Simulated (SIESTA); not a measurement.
MnCo under changes of volume

One of the cells (11.851 Å³/atom); the others are scaled copies at fixed shape and fractional positions:

```xyz
2
Lattice="2.8725 0.0000 0.0000 0.0000 2.8725 0.0000 0.0000 0.0000 2.8725" Properties=species:S:1:pos:R:3 pbc="T T T"
Co    1.4362    1.4362    1.4362
Mn    0.0000    0.0000    0.0000
```

The cell comes from a database or a generator and needn't be the stable form of this composition.

- Program: SIESTA 5.4.2
- Functional: PBEsol
- Potentials or basis: PseudoDojo 0.4 standard (PBEsol files)
- Basis: DZP (energy shift 0.003 Ry; two zetas on semicore shells)
- Grid cutoff: 800 Ry
- Energy shift: 0.003 Ry
- k mesh: 9 × 9 × 9
- Occupations: fermi-dirac, width 0.05 eV
- Spin: collinear spin, ferromagnetic start
- Starting moments: [2.0, 4.0] μB

```tsv
volume (Å³/atom)	energy over the lowest point (meV/atom)	pressure (GPa)	moment (μB per cell)
10.921	?	?	?
11.154	0.00	-2.0	4.00
11.386	6.21	-6.6	4.01
11.851	36.72	-14.3	4.03
12.083	59.65	-17.1	4.05
12.316	86.57	-19.9	4.06
```

**Question.** What does the run at 10.921 Å³/atom give?

**Answer.** Energy over the lowest point 0.79 meV/atom; pressure 2.9 GPa; moment 3.97 μB per cell.

Worked out: A Birch-Murnaghan fit of order 3 (a polynomial in V^(-2/3)) to the other rows has its minimum at 11.07 Å³/atom, just outside them, with B0 = V·E''(V) = 253 GPa and B' = 5.7. It gives 1.18 meV/atom at 10.921 Å³/atom, against the run's 0.79, and -dE/dV = 3.6 GPa, against 2.9. A straight line through the other rows of the moment, of slope 0.0525 μB per Å³/atom, extrapolates to 3.99 μB, against the run's 3.97.

Energies are extrapolated to zero smearing.

Caveats: short orbitals over semicore shells can move pressures by several GPa; the basis of atomic orbitals isn't converged, which shifts pressures, moduli and gaps.

Run times: 6 timed runs behind this (PBEsol single point; inputs of 2 atoms) needed 88 to 93 s of wall time each (median 88 s), on one thread of Intel Xeon 6975P-C (Granite Rapids). Launch command of the longest: `siesta MnCo.fdf > MnCo.out 2>&1`. The hosts were shared with other jobs.
